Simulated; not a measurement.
# CH5B2NO: a spread of methods and bases

How do the results and run time of CH5B2NO respond when the settings are drawn wide?

Method: the settings change from run to run; program: unnamed code, Gaussian basis.

## Step 1: The geometry

An earlier PBE0-D4 in a triple-zeta def2 set relaxation fixed the geometry.

SMILES `BB(O)N=C`, 10 atoms, charge 0, spin multiplicity 1.

Atoms are counted from 1 here; the program's logs count them from 0.

Bond lengths: B1–B2 1.692 Å, B1–H6 1.198 Å, B1–H7 1.201 Å, B2–O3 1.375 Å, B2–N4 1.404 Å, O3–H8 0.958 Å, N4–C5 1.247 Å, C5–H9 1.098 Å, C5–H10 1.095 Å. Angles: B2–B1–H6 123.2°, B2–B1–H7 120.6°, H6–B1–H7 116.1°, B1–B2–O3 126.2°, B1–B2–N4 116.2°, O3–B2–N4 117.6°, B2–O3–H8 113.3°, B2–N4–C5 146.2°, N4–C5–H9 123.2°, N4–C5–H10 120.8°, H9–C5–H10 116.0°.

## Step 2: BCCD(T)/cc-pVDZ

Options: charge -1, multiplicity 2, atoms shaken by 0.03 Å, a grid of angular degree 11, a point charge of -1.00 e beside it.

in.yaml

```yaml
crystal:
  periodic: [false, false, false]
  atoms:
    - {symbol: B, position_ang: [-0.234288, -0.631821, 1.574475]}
    - {symbol: B, position_ang: [0.233720, -0.600190, -0.045824]}
    - {symbol: O, position_ang: [1.130595, -1.431739, -0.645047]}
    - {symbol: N, position_ang: [-0.403558, 0.319501, -0.866109]}
    - {symbol: C, position_ang: [-0.440520, 1.503282, -1.252343]}
    - {symbol: H, position_ang: [-1.238180, -1.000222, 2.038970]}
    - {symbol: H, position_ang: [0.557631, -0.077584, 2.328867]}
    - {symbol: H, position_ang: [1.413807, -2.132075, -0.030587]}
    - {symbol: H, position_ang: [0.285712, 2.161467, -1.015978]}
    - {symbol: H, position_ang: [-1.330722, 1.753331, -1.956871]}
basis:
  gaussian: {orbitals: cc-pVDZ, final_grid: {core_spheres: 5, valence_spheres: 4, degree: 11}, point_charges: [{charge: -1.00, position_ang: [4.474, 0.016, -0.804]}]}
total_charge: -1
magnetization: {spin_polarized: true, initial_magnetization: 1}
hamiltonian: {xc: {name: HF}}
correlation: {method: bccd_t}
```

The run is started by

```sh
dft run in.yaml --threads 2 --pin off --events-out ev --progress --plain --max-ram 4352MiB
```

The log of the run:

```text
Functional definition: HF
  name "HF"
  cite "Fock, Z. Phys. 61, 126 (1930) doi:10.1007/BF01340294"
  parent pbe
  exchange = exact_x
  correlation = 0
874 factors; integrals over basis functions are off by at most 9.3e-4 eV
mean field evaluation 1: about -5965.6412 eV, gradient 1.9e1 eV
mean field evaluation 2: about -5965.8199 eV, gradient 1.9e1 eV
mean field evaluation 4: about -5968.4575 eV, gradient 3.0e0 eV
mean field evaluation 8: about -5968.5583 eV, gradient 3.0e-1 eV
mean field evaluation 16: about -5968.5716 eV, gradient 1.4e-1 eV
mean field evaluation 32: about -5968.5773 eV, gradient 5.7e-5 eV
mean field evaluation 64: about -5968.5773 eV, gradient 2.2e-3 eV
mean field evaluation 96: about -5963.8165 eV, gradient 7.1e0 eV
mean field evaluation 128: about -5965.2933 eV, gradient 3.4e0 eV
mean field -5968.57734811 eV, -219.3411718959 hartree, gradient 4.7e-6 eV, S^2 0.840610; 3 other end points of the search recorded, 0 dependent functions left out
5 core orbitals not correlated: weight in the atoms' cores, before any rotation towards them, 1.000 or more for the frozen orbitals, at most 0.000 for the correlated occupied ones
reference -5968.57734811 eV, -219.3411718959 hartree; 14, 13 occupied and 76, 77 virtual orbitals, 874 factors
second order -17.70917933 eV of doubles, -0.00000000 eV of singles
cycle   1  -18.39373527 eV  change   -6.8e-1 eV  update   1.1e-1
cycle   2  -18.92633945 eV  change   -5.3e-1 eV  update   4.3e-2
cycle   3  -19.08289135 eV  change   -1.6e-1 eV  update   3.1e-2
cycle   4  -19.07826329 eV  change    4.6e-3 eV  update   1.8e-2
cycle   5  -19.05815079 eV  change    2.0e-2 eV  update   1.0e-2
cycle   6  -19.05453688 eV  change    3.6e-3 eV  update   4.6e-3
cycle   7  -19.05334928 eV  change    1.2e-3 eV  update   2.2e-3
cycle   8  -19.05443579 eV  change   -1.1e-3 eV  update   1.2e-3
cycle   9  -19.05452687 eV  change   -9.1e-5 eV  update   7.2e-4
cycle  10  -19.05422745 eV  change    3.0e-4 eV  update   4.4e-4
cycle  11  -19.05456890 eV  change   -3.4e-4 eV  update   2.1e-4
cycle  12  -19.05458137 eV  change   -1.2e-5 eV  update   1.0e-4
cycle  13  -19.05459937 eV  change   -1.8e-5 eV  update   5.2e-5
cycle  14  -19.05460408 eV  change   -4.7e-6 eV  update   2.3e-5
perturbative correction -0.65722306 eV, -0.0241525021 hartree
Total energy: -5988.28917525 eV, -220.0655681823 hartree
```

It took 23 s on 2 threads of AMD EPYC 9B14, shared host; peak memory 1 GiB.

⟨S²⟩ 0.841.

## Step 3: revPBE0/aug-cc-pVTZ

Options: charge -1, multiplicity 2, D4 dispersion.

in.yaml

```yaml
crystal:
  periodic: [false, false, false]
  atoms:
    - {symbol: B, position_ang: [-0.192116, -0.591664, 1.578459]}
    - {symbol: B, position_ang: [0.229012, -0.611925, -0.060315]}
    - {symbol: O, position_ang: [1.119317, -1.472437, -0.658982]}
    - {symbol: N, position_ang: [-0.431676, 0.314700, -0.882563]}
    - {symbol: C, position_ang: [-0.465757, 1.488737, -1.300339]}
    - {symbol: H, position_ang: [-1.231837, -1.017151, 1.993720]}
    - {symbol: H, position_ang: [0.546259, -0.110376, 2.394301]}
    - {symbol: H, position_ang: [1.487696, -2.117196, -0.054134]}
    - {symbol: H, position_ang: [0.300568, 2.236629, -1.056201]}
    - {symbol: H, position_ang: [-1.278366, 1.829485, -1.951045]}
basis:
  gaussian: {orbitals: aug-cc-pVTZ}
total_charge: -1
magnetization: {spin_polarized: true, initial_magnetization: 1}
hamiltonian: {xc: {name: revPBE0}, dispersion: d4}
```

The command is unchanged.

The log of the run:

```text
Functional definition: revPBE0
  name "revPBE0"
  cite "Zhang & Yang, Phys. Rev. Lett. 80, 890 (1998) doi:10.1103/PhysRevLett.80.890"
  cite "Adamo & Barone, J. Chem. Phys. 110, 6158 (1999) doi:10.1063/1.478522"
  cite "Perdew, Burke & Ernzerhof, Phys. Rev. Lett. 77, 3865 (1996) doi:10.1103/PhysRevLett.77.3865"
  parameter a = 0.25
  parameter kappa = 1.245
  parameter beta = 0.06672455060314922
  exchange = (1 - a)*pbe_x(kappa = kappa, mu = beta*pi^2/3) + a*exact_x
  correlation = pbe_c(beta = beta)
1411 factors; their error is unknown
mean field evaluation 1: about -6002.8640 eV, gradient 3.1e1 eV
mean field evaluation 2: about -5995.8544 eV, gradient 4.3e1 eV
mean field evaluation 4: about -6007.9491 eV, gradient 4.0e0 eV
mean field evaluation 8: about -6008.0397 eV, gradient 3.2e-1 eV
mean field evaluation 16: about -6008.0189 eV, gradient 2.2e-3 eV
mean field evaluation 32: about -6006.3259 eV, gradient 7.9e0 eV
mean field -6008.01890829 eV, -220.7906224981 hartree, gradient 1.6e-5 eV, S^2 0.755870; 8 other end points of the search recorded, 0 dependent functions left out
reference -6008.01898282 eV, -220.7906252371 hartree; 19, 18 occupied and 326, 327 virtual orbitals, 1411 factors
Total energy: -6008.46488484 eV, -220.8070118340 hartree
```

Run time: 28 s. Hardware: 2 threads of AMD EPYC 9B14, shared host; peak memory 1.2 GiB.

⟨S²⟩ 0.756.

## Step 4: r2SCAN/6-31G*

Set apart from the defaults: charge +1, multiplicity 2, restricted open-shell orbitals, rVV10 dispersion.

in.yaml: that of step 3 with these lines changed.

```diff
@@ -14,5 +14,6 @@
 basis:
-  gaussian: {orbitals: aug-cc-pVTZ}
-total_charge: -1
-magnetization: {spin_polarized: true, initial_magnetization: 1}
-hamiltonian: {xc: {name: revPBE0}, dispersion: d4}
+  gaussian: {orbitals: "6-31G*"}
+total_charge: 1
+magnetization: {spin_polarized: false, initial_magnetization: 1}
+hamiltonian: {xc: {name: r2SCAN}, dispersion: rvv10}
+output: {forces: true}
```

The command is unchanged.

The log of the run:

```text
Functional definition: r2SCAN+rVV10
  name "r2SCAN+rVV10"
  cite "Furness, Kaplan, Ning, Perdew & Sun, J. Phys. Chem. Lett. 11, 8208 (2020) doi:10.1021/acs.jpclett.0c02405"
  cite "Furness, Kaplan, Ning, Perdew & Sun, J. Phys. Chem. Lett. 11, 9248 (2020) doi:10.1021/acs.jpclett.0c03077"
  cite "Vydrov & Van Voorhis, J. Chem. Phys. 133, 244103 (2010) doi:10.1063/1.3521275"
  cite "Sabatini, Gorni & de Gironcoli, Phys. Rev. B 87, 041108(R) (2013) doi:10.1103/PhysRevB.87.041108"
  cite "Ning et al., Phys. Rev. B 106, 075422 (2022) doi:10.1103/PhysRevB.106.075422"
  parent "r2scan"
  parameter k0 = 0.174
  parameter k1 = 0.065
  parameter a1 = 4.9479
  exchange = r2scan_x(k0 = k0, k1 = k1, a1 = a1)
  correlation = r2scan_c + rvv10(11.95, 0.0093)
984 factors; their error is unknown
mean field evaluation 1: about -5974.6339 eV, gradient 9.0e1 eV
mean field evaluation 2: about -5845.4861 eV, gradient 2.1e2 eV
mean field evaluation 4: about -5992.4779 eV, gradient 2.2e1 eV
mean field evaluation 8: about -5993.8883 eV, gradient 2.8e0 eV
mean field evaluation 16: about -5993.8473 eV, gradient 4.2e-2 eV
mean field evaluation 32: about -5788.4151 eV, gradient 1.8e2 eV
mean field evaluation 64: about -5965.0438 eV, gradient 5.2e1 eV
mean field -5993.84729954 eV, -220.2698254825 hartree, gradient 1.9e-5 eV, S^2 0.750000; 6 other end points of the search recorded, 0 dependent functions left out
the calculation of the forces begins
reference -5993.84730700 eV, -220.2698257565 hartree; 18, 17 occupied and 67, 68 virtual orbitals, 984 factors
Total energy: -5993.84730700 eV, -220.2698257565 hartree
Atom 0 at    -0.192116    -0.591664     1.578459 Å, force     0.266001     0.498084     0.909568 eV/Å
Atom 1 at     0.229012    -0.611925    -0.060315 Å, force     1.596125    -2.886642     0.350934 eV/Å
Atom 2 at     1.119317    -1.472437    -0.658982 Å, force    -1.677607     1.118480     0.074649 eV/Å
Atom 3 at    -0.431676     0.314700    -0.882563 Å, force    -0.406995     2.222871    -1.099256 eV/Å
Atom 4 at    -0.465757     1.488737    -1.300339 Å, force    -0.341777    -0.236703    -0.145994 eV/Å
Atom 5 at    -1.231837    -1.017151     1.993720 Å, force    -0.123757    -0.195676    -0.347045 eV/Å
Atom 6 at     0.546259    -0.110376     2.394301 Å, force     0.013898    -0.039905    -0.195331 eV/Å
Atom 7 at     1.487696    -2.117196    -0.054134 Å, force     0.692732    -0.468898     0.432361 eV/Å
Atom 8 at     0.300568     2.236629    -1.056201 Å, force     0.033749     0.097657     0.366256 eV/Å
Atom 9 at    -1.278366     1.829485    -1.951045 Å, force    -0.052369    -0.109267    -0.346141 eV/Å
Dipole moment:    -0.110363     0.486711     0.028819 e Å
```

Run time: 7 s. Hardware: 2 threads of AMD EPYC 9B14, shared host.

Largest force 3.317 eV/Å.

## Step 5: PBE0/6-31++G**

Options: atoms shaken by 0.15 Å, D4 dispersion.

in.yaml

```yaml
crystal:
  periodic: [false, false, false]
  atoms:
    - {symbol: B, position_ang: [-0.124889, -0.506870, 1.592504]}
    - {symbol: B, position_ang: [0.023992, -0.645680, -0.040239]}
    - {symbol: O, position_ang: [1.087439, -1.627971, -0.481487]}
    - {symbol: N, position_ang: [-0.443360, 0.391030, -0.688284]}
    - {symbol: C, position_ang: [-0.700726, 1.618249, -1.311627]}
    - {symbol: H, position_ang: [-1.221371, -1.096542, 1.911720]}
    - {symbol: H, position_ang: [0.793183, -0.210321, 2.358595]}
    - {symbol: H, position_ang: [1.624773, -2.286321, -0.052579]}
    - {symbol: H, position_ang: [0.136294, 2.236610, -1.174730]}
    - {symbol: H, position_ang: [-1.465305, 1.809109, -1.703214]}
basis:
  gaussian: {orbitals: "6-31++G**"}
hamiltonian: {xc: {name: PBE0}, dispersion: d4}
```

Launched as before.

The log of the run:

```text
Functional definition: PBE0
  name "PBE0"
  cite "Adamo & Barone, J. Chem. Phys. 110, 6158 (1999) doi:10.1063/1.478522"
  cite "Perdew, Burke & Ernzerhof, Phys. Rev. Lett. 77, 3865 (1996) doi:10.1103/PhysRevLett.77.3865"
  parent pbe
  parameter a = 0.25
  parameter kappa = 0.804
  parameter beta = 0.06672455060314922
  exchange = (1 - a)*pbe_x(kappa = kappa, mu = beta*pi^2/3) + a*exact_x
  correlation = pbe_c(beta = beta)
1215 factors; their error is unknown
mean field evaluation 1: about -5989.3440 eV, gradient 6.5e1 eV
mean field evaluation 2: about -5971.9225 eV, gradient 1.1e2 eV
mean field evaluation 4: about -5998.0121 eV, gradient 6.7e0 eV
mean field evaluation 8: about -5998.1305 eV, gradient 5.1e-2 eV
mean field evaluation 16: about -5998.1075 eV, gradient 8.0e-5 eV
mean field -5998.10748825 eV, -220.4263845300 hartree, gradient 8.0e-5 eV, S^2 0.000000; 0 other end points of the search recorded, 0 dependent functions left out
reference -5998.10755832 eV, -220.4263871050 hartree; 18, 18 occupied and 107, 107 virtual orbitals, 1215 factors
Total energy: -5998.24293520 eV, -220.4313621137 hartree
```

It took 1.2 s on 2 threads of AMD EPYC 9B14, shared host.

## Step 6: wB97/ANO-RCC-VTZP

This run has charge -1, multiplicity 2, atoms shaken by 0.08 Å, high accuracy.

in.yaml

```yaml
crystal:
  periodic: [false, false, false]
  atoms:
    - {symbol: B, position_ang: [-0.184490, -0.653451, 1.498734]}
    - {symbol: B, position_ang: [0.335754, -0.621640, 0.019944]}
    - {symbol: O, position_ang: [1.087776, -1.571034, -0.798710]}
    - {symbol: N, position_ang: [-0.409139, 0.195198, -0.912539]}
    - {symbol: C, position_ang: [-0.426391, 1.326275, -1.328319]}
    - {symbol: H, position_ang: [-1.300236, -1.074418, 1.942228]}
    - {symbol: H, position_ang: [0.561803, -0.210608, 2.418112]}
    - {symbol: H, position_ang: [1.487548, -1.936053, -0.208008]}
    - {symbol: H, position_ang: [0.257042, 2.310738, -1.193293]}
    - {symbol: H, position_ang: [-1.310613, 1.857886, -1.937703]}
basis:
  gaussian: {orbitals: ANO-RCC-VTZP}
total_charge: -1
magnetization: {spin_polarized: true, initial_magnetization: 1}
hamiltonian: {xc: {name: wB97}}
accuracy: high
output: {forces: true}
```

The command is unchanged.

The log of the run:

```text
Functional definition: wB97
  name "wB97"
  cite "Chai & Head-Gordon, J. Chem. Phys. 128, 084106 (2008) doi:10.1063/1.2834918"
  cite "Becke, J. Chem. Phys. 107, 8554 (1997) doi:10.1063/1.475007"
  parameter omega = 0.4/bohr
  parameter cx1 = 1.13116
  parameter cx2 = -2.74915
  parameter cx3 = 12.0900
  parameter cx4 = -5.71642
  parameter css1 = -2.55352
  parameter css2 = 11.8926
  parameter css3 = -26.9452
  parameter css4 = 17.0927
  parameter cos1 = 3.99051
  parameter cos2 = -17.0066
  parameter cos3 = 1.07292
  parameter cos4 = 8.88211
  # The coefficients of nought are those of the uniform gas.
  exchange = spin_sum(e_x_unif_sr(omega)*poly(b97_u_x, 1, cx1, cx2, cx3, cx4)) + exact_x_lr(omega)
  correlation = spin_sum(e_c_pw_same_spin*poly(b97_u_same, 1, css1, css2, css3, css4))
      + integral(e_c_pw_opposite_spin*poly(b97_u_opposite, 1, cos1, cos2, cos3, cos4))
4250 factors; integrals over basis functions are off by at most 2.9e-9 eV
919 factors; integrals over basis functions are off by at most 1.9e-9 eV
mean field evaluation 1: about -6008.0497 eV, gradient 2.3e1 eV
mean field evaluation 2: about -6009.1051 eV, gradient 2.1e1 eV
mean field evaluation 4: about -6010.5266 eV, gradient 1.1e0 eV
mean field evaluation 8: about -6010.5414 eV, gradient 1.2e-1 eV
mean field evaluation 16: about -6010.5422 eV, gradient 1.5e-3 eV
mean field evaluation 32: about -6010.5422 eV, gradient 2.5e-7 eV
mean field -6010.54218981 eV, -220.8833513835 hartree, gradient 3.5e-8 eV, S^2 0.755382; 0 other end points of the search recorded, 0 dependent functions left out
the calculation of the forces begins
reference -6010.54218927 eV, -220.8833513637 hartree; 19, 18 occupied and 201, 202 virtual orbitals, 4250 factors
Total energy: -6010.54218927 eV, -220.8833513637 hartree
Relativity: scalar
Atom 0 at    -0.184490    -0.653451     1.498734 Å, force    -0.055896    -0.167852     3.838559 eV/Å
Atom 1 at     0.335754    -0.621640     0.019944 Å, force    -0.874792    -1.174925    -3.838450 eV/Å
Atom 2 at     1.087776    -1.571034    -0.798710 Å, force    -6.997296     8.021160    -9.171335 eV/Å
Atom 3 at    -0.409139     0.195198    -0.912539 Å, force     0.097105    -1.426253     0.798111 eV/Å
Atom 4 at    -0.426391     1.326275    -1.328319 Å, force    -1.189720     6.585483    -2.270227 eV/Å
Atom 5 at    -1.300236    -1.074418     1.942228 Å, force     0.874746     0.443476    -0.715936 eV/Å
Atom 6 at     0.561803    -0.210608     2.418112 Å, force    -0.432914    -0.284699    -0.433819 eV/Å
Atom 7 at     1.487548    -1.936053    -0.208008 Å, force     7.771189    -7.775821    10.639275 eV/Å
Atom 8 at     0.257042     2.310738    -1.193293 Å, force    -0.197461    -2.445731     0.404159 eV/Å
Atom 9 at    -1.310613     1.857886    -1.937703 Å, force     1.005038    -1.774837     0.749662 eV/Å
Dipole moment:     0.264167     0.438748    -0.942033 e Å
```

Run time: 4 min. Hardware: 2 threads of AMD EPYC 9B14, shared host; peak memory 2.5 GiB.

Largest force 15.299 eV/Å, ⟨S²⟩ 0.755.

## Step 7: HSE06/6-31G

This run has multiplicity 3, the search for lower states set to off.

in.yaml

```yaml
crystal:
  periodic: [false, false, false]
  atoms:
    - {symbol: B, position_ang: [-0.192116, -0.591664, 1.578459]}
    - {symbol: B, position_ang: [0.229012, -0.611925, -0.060315]}
    - {symbol: O, position_ang: [1.119317, -1.472437, -0.658982]}
    - {symbol: N, position_ang: [-0.431676, 0.314700, -0.882563]}
    - {symbol: C, position_ang: [-0.465757, 1.488737, -1.300339]}
    - {symbol: H, position_ang: [-1.231837, -1.017151, 1.993720]}
    - {symbol: H, position_ang: [0.546259, -0.110376, 2.394301]}
    - {symbol: H, position_ang: [1.487696, -2.117196, -0.054134]}
    - {symbol: H, position_ang: [0.300568, 2.236629, -1.056201]}
    - {symbol: H, position_ang: [-1.278366, 1.829485, -1.951045]}
basis:
  gaussian: {orbitals: 6-31G}
magnetization: {spin_polarized: true, initial_magnetization: 2}
hamiltonian: {xc: {name: HSE06}}
scf: {lower_state_search: off}
output: {forces: true}
```

Same command.

The log of the run:

```text
Functional definition: HSE06
  name "HSE06"
  cite "Heyd, Scuseria & Ernzerhof, J. Chem. Phys. 118, 8207 (2003) doi:10.1063/1.1564060"
  cite "Krukau, Vydrov, Izmaylov & Scuseria, J. Chem. Phys. 125, 224106 (2006) doi:10.1063/1.2404663"
  cite "Heyd & Scuseria, J. Chem. Phys. 120, 7274 (2004) doi:10.1063/1.1668634"
  cite "Ernzerhof & Perdew, J. Chem. Phys. 109, 3313 (1998) doi:10.1063/1.476928"
  cite "Perdew, Burke & Ernzerhof, Phys. Rev. Lett. 77, 3865 (1996) doi:10.1103/PhysRevLett.77.3865"
  parent pbe
  parameter a = 0.25
  parameter omega = 0.11/bohr
  # The whole range is PBE's own exchange, as in plane waves. The composition of these papers is wPBEh.
  exchange = pbe_x - a*pbe_x_sr(omega) + a*exact_x_sr(omega)
  correlation = pbe_c
these checks for a lower state are left out or cut short: stability, starts, cluster_reference, orbital_swaps, neighbouring_geometries, increment
746 factors; integrals over basis functions are off by at most 2.5e-4 eV
105 factors; integrals over basis functions are off by at most 3.1e-7 eV
mean field evaluation 1: about -5990.4661 eV, gradient 3.3e1 eV
mean field evaluation 2: about -5984.0994 eV, gradient 5.2e1 eV
mean field evaluation 4: about -5994.3030 eV, gradient 1.1e1 eV
mean field evaluation 8: about -5995.2533 eV, gradient 4.5e-1 eV
mean field evaluation 16: about -5995.2621 eV, gradient 6.5e-3 eV
mean field -5995.26208872 eV, -220.3218180259 hartree, gradient 5.1e-6 eV, S^2 2.014553; 0 other end points of the search recorded, 0 dependent functions left out
the calculation of the forces begins
reference -5995.26211620 eV, -220.3218190359 hartree; 19, 17 occupied and 36, 38 virtual orbitals, 746 factors
Total energy: -5995.26211620 eV, -220.3218190359 hartree
Atom 0 at    -0.192116    -0.591664     1.578459 Å, force     0.539776    -0.019392    -0.342467 eV/Å
Atom 1 at     0.229012    -0.611925    -0.060315 Å, force    -0.017515    -2.004474     1.707754 eV/Å
Atom 2 at     1.119317    -1.472437    -0.658982 Å, force    -0.393448     0.283285    -0.772307 eV/Å
Atom 3 at    -0.431676     0.314700    -0.882563 Å, force     0.256693    -1.748450     0.984438 eV/Å
Atom 4 at    -0.465757     1.488737    -1.300339 Å, force    -0.745665     4.125997    -2.127824 eV/Å
Atom 5 at    -1.231837    -1.017151     1.993720 Å, force    -0.196473    -0.075250    -0.165977 eV/Å
Atom 6 at     0.546259    -0.110376     2.394301 Å, force    -0.040318     0.243276     0.051658 eV/Å
Atom 7 at     1.487696    -2.117196    -0.054134 Å, force     0.590680    -0.541508     0.505792 eV/Å
Atom 8 at     0.300568     2.236629    -1.056201 Å, force    -0.213500    -0.210281     0.121237 eV/Å
Atom 9 at    -1.278366     1.829485    -1.951045 Å, force     0.219769    -0.053203     0.037696 eV/Å
Dipole moment:     0.084377     0.203667    -0.235790 e Å
Checks for a lower state left out: stability, starts, cluster_reference, orbital_swaps, neighbouring_geometries, increment
```

Wall time 1.3 s (2 threads of AMD EPYC 9B14, shared host).

Largest force 4.702 eV/Å, dipole 1.55 D, ⟨S²⟩ 2.015.

(Continued in part 2 of 2.)
